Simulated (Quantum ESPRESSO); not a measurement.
Here is a Quantum ESPRESSO 7.5 calculation.

Contents of pw.in:

```
&CONTROL
  calculation = 'scf'
  prefix = 'pwscf'
  outdir = './tmp'
  pseudo_dir = './pseudo'
  tprnfor = .true.
  tstress = .true.
  disk_io = 'low'
/
&SYSTEM
  ibrav = 0
  nat = 3
  ntyp = 2
  ecutwfc = 45
  ecutrho = 360
  nbnd = 18
  occupations = 'smearing'
  smearing = 'fd'
  degauss = 0.00367493
/
&ELECTRONS
  conv_thr = 6d-10
  electron_maxstep = 120
  mixing_beta = 0.5
/
ATOMIC_SPECIES
Pd   106.4200 pd_pbesol_v1.4.uspp.F.UPF
Al    26.9815 al_pbesol_v1.uspp.F.UPF
CELL_PARAMETERS angstrom
   0.0000000000    2.9495355677    2.9495355677
   2.9495355677    0.0000000000    2.9495355677
   2.9495355677    2.9495355677    0.0000000000
ATOMIC_POSITIONS crystal
Pd     0.0000000000    0.0000000000    0.0000000000
Al     0.7500000000    0.7500000000    0.7500000000
Al     0.2500000000    0.2500000000    0.2500000000
K_POINTS automatic
8 8 8 0 0 0
```

File pp_density.in:

```
&INPUTPP
  prefix = 'pwscf'
  outdir = './tmp'
  filplot = 'density.dat'
  plot_num = 0
/
&PLOT
  nfile = 1
  filepp(1) = 'density.dat'
  iflag = 3
  output_format = 6
  fileout = 'density.cube'
/
```

File pp_potential.in:

```
&INPUTPP
  prefix = 'pwscf'
  outdir = './tmp'
  filplot = 'potential.dat'
  plot_num = 11
/
&PLOT
  nfile = 1
  filepp(1) = 'potential.dat'
  iflag = 3
  output_format = 6
  fileout = 'potential.cube'
/
```

Potentials or basis: GBRV 1.5 PBEsol.

Run with:

```bash
$ OMP_NUM_THREADS=1 mpirun -n 2 pw.x -nk 2 -in pw.in > pw.out
$ OMP_NUM_THREADS=1 mpirun -n 1 pp.x -in pp_density.in > pp_density.out
$ OMP_NUM_THREADS=1 mpirun -n 1 pp.x -in pp_potential.in > pp_potential.out
```

Q: Predict the pressure.

A: -0.8 GPa.

Q: What does it give for the band gap on the k mesh?

A: None (metal or under the smearing width).

Cost: the PBEsol single point behind this (3 atoms in its input) took 15 s on 2 MPI ranks of Arm Neoverse V2. The host was shared, so the time is rough.
